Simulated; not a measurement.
# C7H20N2Si2: one molecule under many settings, part 2 of 2

Gaussian basis; the settings change from run to run. Earlier steps stand in the parts before.

## (6) CAM-B3LYP/aug-cc-pVDZ

This run has charge +1, multiplicity 2.

in.yaml reads:

```yaml
crystal:
  periodic: [false, false, false]
  atoms:
    - {symbol: C, position_ang: [-0.383408, 0.198563, 3.630059]}
    - {symbol: Si, position_ang: [-1.191418, -0.236585, 1.989708]}
    - {symbol: C, position_ang: [-2.703087, 0.836016, 1.735660]}
    - {symbol: C, position_ang: [-1.689026, -2.039951, 1.998953]}
    - {symbol: N, position_ang: [-0.137290, 0.012035, 0.645948]}
    - {symbol: C, position_ang: [1.055368, 0.440372, 0.682340]}
    - {symbol: N, position_ang: [1.808519, 0.603476, -0.437705]}
    - {symbol: Si, position_ang: [1.222131, 0.242084, -2.066065]}
    - {symbol: C, position_ang: [2.681346, 0.661481, -3.160846]}
    - {symbol: C, position_ang: [-0.238336, 1.322436, -2.481482]}
    - {symbol: C, position_ang: [0.793846, -1.565748, -2.211415]}
    - {symbol: H, position_ang: [0.502975, -0.413429, 3.819994]}
    - {symbol: H, position_ang: [-0.083140, 1.249612, 3.667470]}
    - {symbol: H, position_ang: [-1.080854, 0.028432, 4.455270]}
    - {symbol: H, position_ang: [-3.441547, 0.679242, 2.526846]}
    - {symbol: H, position_ang: [-3.179339, 0.607497, 0.778722]}
    - {symbol: H, position_ang: [-2.433941, 1.895553, 1.729882]}
    - {symbol: H, position_ang: [-0.819118, -2.684683, 2.149533]}
    - {symbol: H, position_ang: [-2.148166, -2.316088, 1.046225]}
    - {symbol: H, position_ang: [-2.408366, -2.251588, 2.794964]}
    - {symbol: H, position_ang: [1.581493, 0.715103, 1.611589]}
    - {symbol: H, position_ang: [2.742143, 0.949804, -0.288186]}
    - {symbol: H, position_ang: [2.961373, 1.714877, -3.072763]}
    - {symbol: H, position_ang: [3.556540, 0.053111, -2.916456]}
    - {symbol: H, position_ang: [2.435261, 0.474685, -4.209605]}
    - {symbol: H, position_ang: [-1.057650, 1.124512, -1.788436]}
    - {symbol: H, position_ang: [-0.587662, 1.125789, -3.499158]}
    - {symbol: H, position_ang: [0.022984, 2.381404, -2.412374]}
    - {symbol: H, position_ang: [0.457255, -1.803191, -3.224672]}
    - {symbol: H, position_ang: [1.658905, -2.194654, -1.986395]}
    - {symbol: H, position_ang: [-0.005187, -1.817065, -1.512001]}
basis:
  gaussian: {orbitals: aug-cc-pVDZ}
total_charge: 1
magnetization: {spin_polarized: true, initial_magnetization: 1}
hamiltonian: {xc: {name: CAM-B3LYP}}
output: {forces: true}
```

Run with:

```bash
> dft run in.yaml --threads 11 --pin off --events-out ev --progress --plain --max-ram 120832MiB --backend cuda --devices 0, --max-vram 75GiB
```

Log:

```text
Functional definition: CAM-B3LYP
  name "CAM-B3LYP"
  cite "Yanai, Tew & Handy, Chem. Phys. Lett. 393, 51 (2004) doi:10.1016/j.cplett.2004.06.011"
  cite "Iikura, Tsuneda, Yanai & Hirao, J. Chem. Phys. 115, 3540 (2001) doi:10.1063/1.1383587"
  cite "Becke, Phys. Rev. A 38, 3098 (1988) doi:10.1103/PhysRevA.38.3098"
  cite "Lee, Yang & Parr, Phys. Rev. B 37, 785 (1988) doi:10.1103/PhysRevB.37.785"
  cite "Vosko, Wilk & Nusair, Can. J. Phys. 58, 1200 (1980) doi:10.1139/p80-159"
  parameter alpha = 0.19
  parameter beta = 0.46
  parameter omega = 0.33/bohr
  parameter ac = 0.81
  # Exact exchange under (alpha + beta erf(omega r))/r, Becke's under what is left of 1/r.
  exchange = (1 - alpha - beta)*b88_x + beta*b88_x_sr(omega) + alpha*exact_x + beta*exact_x_lr(omega)
  correlation = (1 - ac)*vwn5_c + ac*lyp_c
4360 factors; integrals over basis functions are off by at most 9.5e-4 eV
1924 factors; integrals over basis functions are off by at most 2.6e-6 eV
mean field evaluation 1: about -26280.0536 eV, gradient 8.3e1 eV
mean field evaluation 2: about -26286.3809 eV, gradient 7.2e1 eV
mean field evaluation 4: about -26310.5936 eV, gradient 4.3e0 eV
mean field evaluation 8: about -26310.7158 eV, gradient 4.5e-1 eV
mean field evaluation 16: about -26310.7222 eV, gradient 2.1e-3 eV
mean field evaluation 32: about -26310.7222 eV, gradient 3.4e-6 eV
mean field -26310.72218343 eV, -966.9012061929 hartree, gradient 1.1e-7 eV, S^2 0.758944; 2 other end points of the search recorded, 0 dependent functions left out
the calculation of the forces begins
reference -26310.72248296 eV, -966.9012172005 hartree; 52, 51 occupied and 389, 390 virtual orbitals, 4360 factors
Total energy: -26310.72248296 eV, -966.9012172005 hartree
Atom 0 at    -0.383408     0.198563     3.630059 Å, force     1.114592     0.369202    -0.242054 eV/Å
Atom 1 at    -1.191418    -0.236585     1.989708 Å, force    -3.886695    -1.220750     1.649937 eV/Å
Atom 2 at    -2.703087     0.836016     1.735660 Å, force     0.403825     0.041302    -0.157324 eV/Å
Atom 3 at    -1.689026    -2.039951     1.998953 Å, force     0.349571     0.191920    -0.170292 eV/Å
Atom 4 at    -0.137290     0.012035     0.645948 Å, force     0.986778     0.437863     0.943305 eV/Å
Atom 5 at     1.055368     0.440372     0.682340 Å, force     2.797214     0.715377    -2.982878 eV/Å
Atom 6 at     1.808519     0.603476    -0.437705 Å, force    -0.764585    -0.059212     2.262401 eV/Å
Atom 7 at     1.222131     0.242084    -2.066065 Å, force     0.129726    -0.193156    -2.539087 eV/Å
Atom 8 at     2.681346     0.661481    -3.160846 Å, force    -0.093243    -0.001786     0.334179 eV/Å
Atom 9 at    -0.238336     1.322436    -2.481482 Å, force     0.183188     0.004883     0.444873 eV/Å
Atom 10 at     0.793846    -1.565748    -2.211415 Å, force     0.118682     0.184964     0.425689 eV/Å
Atom 11 at     0.502975    -0.413429     3.819994 Å, force     0.115942    -0.112543     0.037444 eV/Å
Atom 12 at    -0.083140     1.249612     3.667470 Å, force     0.018135     0.165163     0.012277 eV/Å
Atom 13 at    -1.080854     0.028432     4.455270 Å, force    -0.372365    -0.150330    -0.209994 eV/Å
Atom 14 at    -3.441547     0.679242     2.526846 Å, force    -0.031381    -0.070691     0.100212 eV/Å
Atom 15 at    -3.179339     0.607497     0.778722 Å, force    -0.131652    -0.023492    -0.113977 eV/Å
Atom 16 at    -2.433941     1.895553     1.729882 Å, force    -0.046190     0.199662     0.004586 eV/Å
Atom 17 at    -0.819118    -2.684683     2.149533 Å, force     0.087932    -0.180477     0.039354 eV/Å
Atom 18 at    -2.148166    -2.316088     1.046225 Å, force    -0.111160    -0.082558    -0.108636 eV/Å
Atom 19 at    -2.408366    -2.251588     2.794964 Å, force    -0.074241     0.050828     0.088718 eV/Å
Atom 20 at     1.581493     0.715103     1.611589 Å, force    -0.552757    -0.172096     0.264835 eV/Å
Atom 21 at     2.742143     0.949804    -0.288186 Å, force     0.250348     0.099615     0.108622 eV/Å
Atom 22 at     2.961373     1.714877    -3.072763 Å, force     0.068956     0.162176    -0.030212 eV/Å
Atom 23 at     3.556540     0.053111    -2.916456 Å, force     0.157333    -0.085023    -0.006934 eV/Å
Atom 24 at     2.435261     0.474685    -4.209605 Å, force    -0.060374    -0.032967    -0.120556 eV/Å
Atom 25 at    -1.057650     1.124512    -1.788436 Å, force    -0.366441     0.072365     0.019995 eV/Å
Atom 26 at    -0.587662     1.125789    -3.499158 Å, force    -0.032533    -0.114674    -0.069513 eV/Å
Atom 27 at     0.022984     2.381404    -2.412374 Å, force    -0.012188     0.152688     0.010476 eV/Å
Atom 28 at     0.457255    -1.803191    -3.224672 Å, force    -0.093199     0.054844    -0.085328 eV/Å
Atom 29 at     1.658905    -2.194654    -1.986395 Å, force     0.086026    -0.121611     0.036190 eV/Å
Atom 30 at    -0.005187    -1.817065    -1.512001 Å, force    -0.239246    -0.281488     0.053689 eV/Å
Dipole moment:     0.436347     0.207752     0.565713 e Å
```

It took 8.5 s on 1 × H100 with 11 threads of AMD EPYC 7R13, shared host; peak host memory 1.4 GiB.

Largest force 4.395 eV/Å, ⟨S²⟩ 0.759.

## (7) PBEsol/def2-TZVP

Options: D3(BJ) dispersion.

Changes to in.yaml since step 6:

```diff
@@ -35,6 +35,4 @@
 basis:
-  gaussian: {orbitals: aug-cc-pVDZ}
-total_charge: 1
-magnetization: {spin_polarized: true, initial_magnetization: 1}
-hamiltonian: {xc: {name: CAM-B3LYP}}
+  gaussian: {orbitals: def2-TZVP}
+hamiltonian: {xc: {name: PBEsol}, dispersion: d3bj}
 output: {forces: true}
```

Launched as before.

Log, shortened:

```text
Functional definition: PBEsol
  name "PBEsol"
  cite "Perdew et al., Phys. Rev. Lett. 100, 136406 (2008) doi:10.1103/PhysRevLett.100.136406"
  cite "Perdew, Burke & Ernzerhof, Phys. Rev. Lett. 77, 3865 (1996) doi:10.1103/PhysRevLett.77.3865"
  parent pbesol
[...]
2954 factors; their error is unknown
[...]
mean field -26232.24978033 eV, -964.0173985696 hartree, gradient 2.5e-5 eV, S^2 0.000000; 0 other end points of the search recorded, 0 dependent functions left out
[...]
reference -26232.24985215 eV, -964.0174012091 hartree; 52, 52 occupied and 421, 421 virtual orbitals, 2954 factors
Total energy: -26232.66042093 eV, -964.0324893333 hartree
Atom 0 at    -0.383408     0.198563     3.630059 Å, force    -0.102496    -0.058919    -0.246048 eV/Å
Atom 1 at    -1.191418    -0.236585     1.989708 Å, force    -0.088281    -0.021126     0.103743 eV/Å
[...]
Atom 21 at     2.742143     0.949804    -0.288186 Å, force     0.501129     0.184863     0.064922 eV/Å
Atom 22 at     2.961373     1.714877    -3.072763 Å, force     0.076531     0.305413     0.025106 eV/Å
Atom 23 at     3.556540     0.053111    -2.916456 Å, force     0.250229    -0.179703     0.070745 eV/Å
Atom 24 at     2.435261     0.474685    -4.209605 Å, force    -0.077111    -0.055648    -0.298041 eV/Å
Atom 25 at    -1.057650     1.124512    -1.788436 Å, force    -0.240631    -0.071591     0.225122 eV/Å
Atom 26 at    -0.587662     1.125789    -3.499158 Å, force    -0.094603    -0.062225    -0.293681 eV/Å
Atom 27 at     0.022984     2.381404    -2.412374 Å, force     0.078500     0.305145     0.021589 eV/Å
Atom 28 at     0.457255    -1.803191    -3.224672 Å, force    -0.095845    -0.060604    -0.293565 eV/Å
Atom 29 at     1.658905    -2.194654    -1.986395 Å, force     0.251713    -0.178748     0.066261 eV/Å
Atom 30 at    -0.005187    -1.817065    -1.512001 Å, force    -0.244587    -0.059609     0.224330 eV/Å
Dipole moment:     0.392594     0.132833    -0.075553 e Å
```

Wall time 2.2 s (1 × H100 with 11 threads of AMD EPYC 7R13, shared host); peak host memory 1.1 GiB.

Largest force 0.652 eV/Å, dipole 2.02 D.

## (8) B2GP-PLYP/pcseg-2

Changes to in.yaml since step 7:

```diff
@@ -35,4 +35,4 @@
 basis:
-  gaussian: {orbitals: def2-TZVP}
-hamiltonian: {xc: {name: PBEsol}, dispersion: d3bj}
+  gaussian: {orbitals: pcseg-2}
+hamiltonian: {xc: {name: B2GP-PLYP}}
 output: {forces: true}
```

The command is unchanged.

Log, shortened:

```text
Functional definition: B2GP-PLYP
  name "B2GP-PLYP"
  cite "Karton, Tarnopolsky, Lamère, Schatz & Martin, J. Phys. Chem. A 112, 12868 (2008) doi:10.1021/jp801805p"
  cite "Becke, Phys. Rev. A 38, 3098 (1988) doi:10.1103/PhysRevA.38.3098"
  cite "Lee, Yang & Parr, Phys. Rev. B 37, 785 (1988) doi:10.1103/PhysRevB.37.785"
[...]
3615 factors; integrals over basis functions are off by at most 1.0e-3 eV
[...]
mean field -26287.41701381 eV, -966.0447570062 hartree, gradient 7.6e-6 eV, S^2 0.000000; 0 other end points of the search recorded, 0 dependent functions left out
19 core orbitals not correlated: weight in the atoms' cores, before any rotation towards them, 1.000 or more for the frozen orbitals, at most 0.000 for the correlated occupied ones
reference -26287.41724780 eV, -966.0447656052 hartree; 33, 33 occupied and 566, 566 virtual orbitals, 3615 factors
[...]
Atom 21 at     2.742143     0.949804    -0.288186 Å, force    -0.113296    -0.039401     0.005479 eV/Å
Atom 22 at     2.961373     1.714877    -3.072763 Å, force    -0.038420    -0.169713    -0.015956 eV/Å
Atom 23 at     3.556540     0.053111    -2.916456 Å, force    -0.135664     0.101636    -0.041395 eV/Å
Atom 24 at     2.435261     0.474685    -4.209605 Å, force     0.048161     0.031955     0.156288 eV/Å
Atom 25 at    -1.057650     1.124512    -1.788436 Å, force     0.124931     0.045894    -0.126961 eV/Å
Atom 26 at    -0.587662     1.125789    -3.499158 Å, force     0.046876     0.038324     0.155255 eV/Å
Atom 27 at     0.022984     2.381404    -2.412374 Å, force    -0.046493    -0.162426    -0.014975 eV/Å
Atom 28 at     0.457255    -1.803191    -3.224672 Å, force     0.051529     0.025675     0.156417 eV/Å
Atom 29 at     1.658905    -2.194654    -1.986395 Å, force    -0.137315     0.091918    -0.038499 eV/Å
Atom 30 at    -0.005187    -1.817065    -1.512001 Å, force     0.132730     0.023359    -0.124952 eV/Å
Dipole moment:     0.404050     0.140365    -0.038297 e Å
```

Wall time 7 s (1 × H100 with 11 threads of AMD EPYC 7R13, shared host); peak host memory 5 GiB.

Largest force 0.407 eV/Å, dipole 2.06 D.

## (9) wB97X-V/STO-3G

Set apart from the defaults: charge -1, multiplicity 2.

Changes to in.yaml since step 8:

```diff
@@ -35,4 +35,6 @@
 basis:
-  gaussian: {orbitals: pcseg-2}
-hamiltonian: {xc: {name: B2GP-PLYP}}
+  gaussian: {orbitals: STO-3G}
+total_charge: -1
+magnetization: {spin_polarized: true, initial_magnetization: 1}
+hamiltonian: {xc: {name: wB97X-V}}
 output: {forces: true}
```

Run with:

```bash
> dft run in.yaml --threads 11 --pin off --events-out ev --progress --plain --max-ram 120832MiB --backend cpu
```

Log, shortened:

```text
Functional definition: wB97X-V
  name "wB97X-V"
  cite "Mardirossian & Head-Gordon, Phys. Chem. Chem. Phys. 16, 9904 (2014) doi:10.1039/C3CP54374A"
  cite "Becke, J. Chem. Phys. 107, 8554 (1997) doi:10.1063/1.475007"
  cite "Vydrov & Van Voorhis, J. Chem. Phys. 133, 244103 (2010) doi:10.1063/1.3521275"
[...]
      + integral(e_c_pw_opposite_spin*poly(b97_u_opposite, cos0, cos1)) + vv10(b, c)
1118 factors; integrals over basis functions are off by at most 4.8e-5 eV
460 factors; integrals over basis functions are off by at most 2.1e-6 eV
[...]
mean field -26002.22601518 eV, -955.5641811161 hartree, gradient 7.4e-5 eV, S^2 0.751385; 0 other end points of the search recorded, 0 dependent functions left out
[...]
reference -26002.22601300 eV, -955.5641810360 hartree; 53, 52 occupied and 30, 31 virtual orbitals, 1118 factors
Total energy: -26002.22601300 eV, -955.5641810360 hartree
[...]
Atom 21 at     2.742143     0.949804    -0.288186 Å, force     1.329151     0.466387    -0.071152 eV/Å
Atom 22 at     2.961373     1.714877    -3.072763 Å, force     0.037169     0.039433     0.042895 eV/Å
Atom 23 at     3.556540     0.053111    -2.916456 Å, force     0.050935     0.000260     0.046983 eV/Å
Atom 24 at     2.435261     0.474685    -4.209605 Å, force     0.133018     0.029203    -0.197271 eV/Å
Atom 25 at    -1.057650     1.124512    -1.788436 Å, force    -0.040889    -0.029376     0.173012 eV/Å
Atom 26 at    -0.587662     1.125789    -3.499158 Å, force    -0.192997     0.106815    -0.131945 eV/Å
Atom 27 at     0.022984     2.381404    -2.412374 Å, force     0.010478     0.052053     0.031225 eV/Å
Atom 28 at     0.457255    -1.803191    -3.224672 Å, force    -0.074643    -0.224266    -0.100844 eV/Å
Atom 29 at     1.658905    -2.194654    -1.986395 Å, force     0.039219    -0.027994     0.038428 eV/Å
Atom 30 at    -0.005187    -1.817065    -1.512001 Å, force    -0.060060     0.025888     0.167359 eV/Å
Dipole moment:     0.053177    -0.039912    -0.628896 e Å
```

Run time: 4.5 s. Hardware: 11 threads of AMD EPYC 7R13, shared host; peak memory 0.92 GiB.

Largest force 10.257 eV/Å, ⟨S²⟩ 0.751.

## (10) HSE06/cc-pVDZ

Set apart from the defaults: atoms shaken by 0.08 Å.

in.yaml reads:

```yaml
crystal:
  periodic: [false, false, false]
  atoms:
    - {symbol: C, position_ang: [-0.377460, 0.308825, 3.579317]}
    - {symbol: Si, position_ang: [-1.130913, -0.311645, 1.936931]}
    - {symbol: C, position_ang: [-2.658158, 0.826429, 1.654441]}
    - {symbol: C, position_ang: [-1.772704, -2.031151, 1.993681]}
    - {symbol: N, position_ang: [-0.104067, 0.069997, 0.609139]}
    - {symbol: C, position_ang: [1.102776, 0.492462, 0.774664]}
    - {symbol: N, position_ang: [1.820979, 0.564191, -0.528857]}
    - {symbol: Si, position_ang: [1.219245, 0.145909, -2.045972]}
    - {symbol: C, position_ang: [2.633145, 0.718458, -3.231548]}
    - {symbol: C, position_ang: [-0.327346, 1.412530, -2.461728]}
    - {symbol: C, position_ang: [0.731077, -1.499210, -2.204762]}
    - {symbol: H, position_ang: [0.500008, -0.497341, 3.811711]}
    - {symbol: H, position_ang: [-0.049215, 1.145355, 3.620428]}
    - {symbol: H, position_ang: [-1.051074, 0.018214, 4.573330]}
    - {symbol: H, position_ang: [-3.446957, 0.660904, 2.508649]}
    - {symbol: H, position_ang: [-3.181043, 0.570923, 0.741993]}
    - {symbol: H, position_ang: [-2.423486, 1.856657, 1.823432]}
    - {symbol: H, position_ang: [-0.916827, -2.597722, 2.056381]}
    - {symbol: H, position_ang: [-2.254180, -2.263739, 1.003651]}
    - {symbol: H, position_ang: [-2.381754, -2.154864, 2.802644]}
    - {symbol: H, position_ang: [1.741969, 0.557827, 1.464413]}
    - {symbol: H, position_ang: [2.836992, 1.044087, -0.326513]}
    - {symbol: H, position_ang: [3.054574, 1.666041, -3.066540]}
    - {symbol: H, position_ang: [3.472840, -0.063270, -2.928084]}
    - {symbol: H, position_ang: [2.440701, 0.504398, -4.180453]}
    - {symbol: H, position_ang: [-1.056453, 1.272348, -1.761143]}
    - {symbol: H, position_ang: [-0.536915, 1.061630, -3.495083]}
    - {symbol: H, position_ang: [0.115648, 2.352346, -2.449242]}
    - {symbol: H, position_ang: [0.644737, -1.798487, -3.173703]}
    - {symbol: H, position_ang: [1.652163, -2.237599, -2.046061]}
    - {symbol: H, position_ang: [0.059381, -1.823138, -1.562433]}
basis:
  gaussian: {orbitals: cc-pVDZ}
hamiltonian: {xc: {name: HSE06}}
```

Same command.

Log, shortened:

```text
Functional definition: HSE06
  name "HSE06"
  cite "Heyd, Scuseria & Ernzerhof, J. Chem. Phys. 118, 8207 (2003) doi:10.1063/1.1564060"
  cite "Krukau, Vydrov, Izmaylov & Scuseria, J. Chem. Phys. 125, 224106 (2006) doi:10.1063/1.2404663"
  cite "Heyd & Scuseria, J. Chem. Phys. 120, 7274 (2004) doi:10.1063/1.1668634"
  cite "Ernzerhof & Perdew, J. Chem. Phys. 109, 3313 (1998) doi:10.1063/1.476928"
  cite "Perdew, Burke & Ernzerhof, Phys. Rev. Lett. 77, 3865 (1996) doi:10.1103/PhysRevLett.77.3865"
  parent pbe
[...]
  # The whole range is PBE's own exchange, as in plane waves. The composition of these papers is wPBEh.
[...]
3477 factors; their error is unknown
208 factors; integrals over basis functions are off by at most 2.2e-7 eV
[...]
mean field -26298.06843993 eV, -966.4361896965 hartree, gradient 7.8e-5 eV, S^2 0.000000; 0 other end points of the search recorded, 0 dependent functions left out
reference -26298.06849722 eV, -966.4361918019 hartree; 52, 52 occupied and 210, 210 virtual orbitals, 3477 factors
Total energy: -26298.06849722 eV, -966.4361918019 hartree
```

It took 2.8 s on 11 threads of AMD EPYC 7R13, shared host; peak memory 1.4 GiB.

## (11) All runs side by side

```tsv
level	charge	multiplicity	geometry	functions	energy (eV)	time
wB97M-V/def2-TZVP	1	2	scaled	473	-26312.227	29 s
PBE/def2-SVP	0	3	relaxed	262	-26284.899	14 s
wB97/aug-pcseg-2	0	3	scaled	974	-26294.432	27 s
r2SCAN/pcseg-2	0	3	relaxed	618	-26317.478	11 s
CAM-B3LYP/aug-cc-pVDZ	1	2	relaxed	441	-26310.722	8.5 s
PBEsol/def2-TZVP	0	1	relaxed	473	-26232.660	2.2 s
B2GP-PLYP/pcseg-2	0	1	relaxed	618	-26308.401	7 s
wB97X-V/STO-3G	-1	2	relaxed	83	-26002.226	4.5 s
HSE06/cc-pVDZ	0	1	shaken	262	-26298.068	2.8 s
```

## (12) What came out

This closing draws on all 2 parts.

| quantity | value |
| --- | --- |
| runs | 9 |
| quickest | PBEsol/def2-TZVP, 2.2 s |
| slowest | wB97M-V/def2-TZVP, 29 s |
| spread of total energies, same state and geometry | 75.7 eV |
| dipole, same state and geometry | 2.02 to 2.06 D |

In words: Run time spans a factor of 13, from PBEsol/def2-TZVP to wB97M-V/def2-TZVP. The jobs differ in tasks and options as well as level. Total energies at one charge and spin differ by 76 eV between levels, so only differences within one level mean anything. At the PBE0-D4/def2-TZVP geometry and in the same state, runs without warnings or point charges leave forces up to 0.65 eV/Å (PBEsol/def2-TZVP).
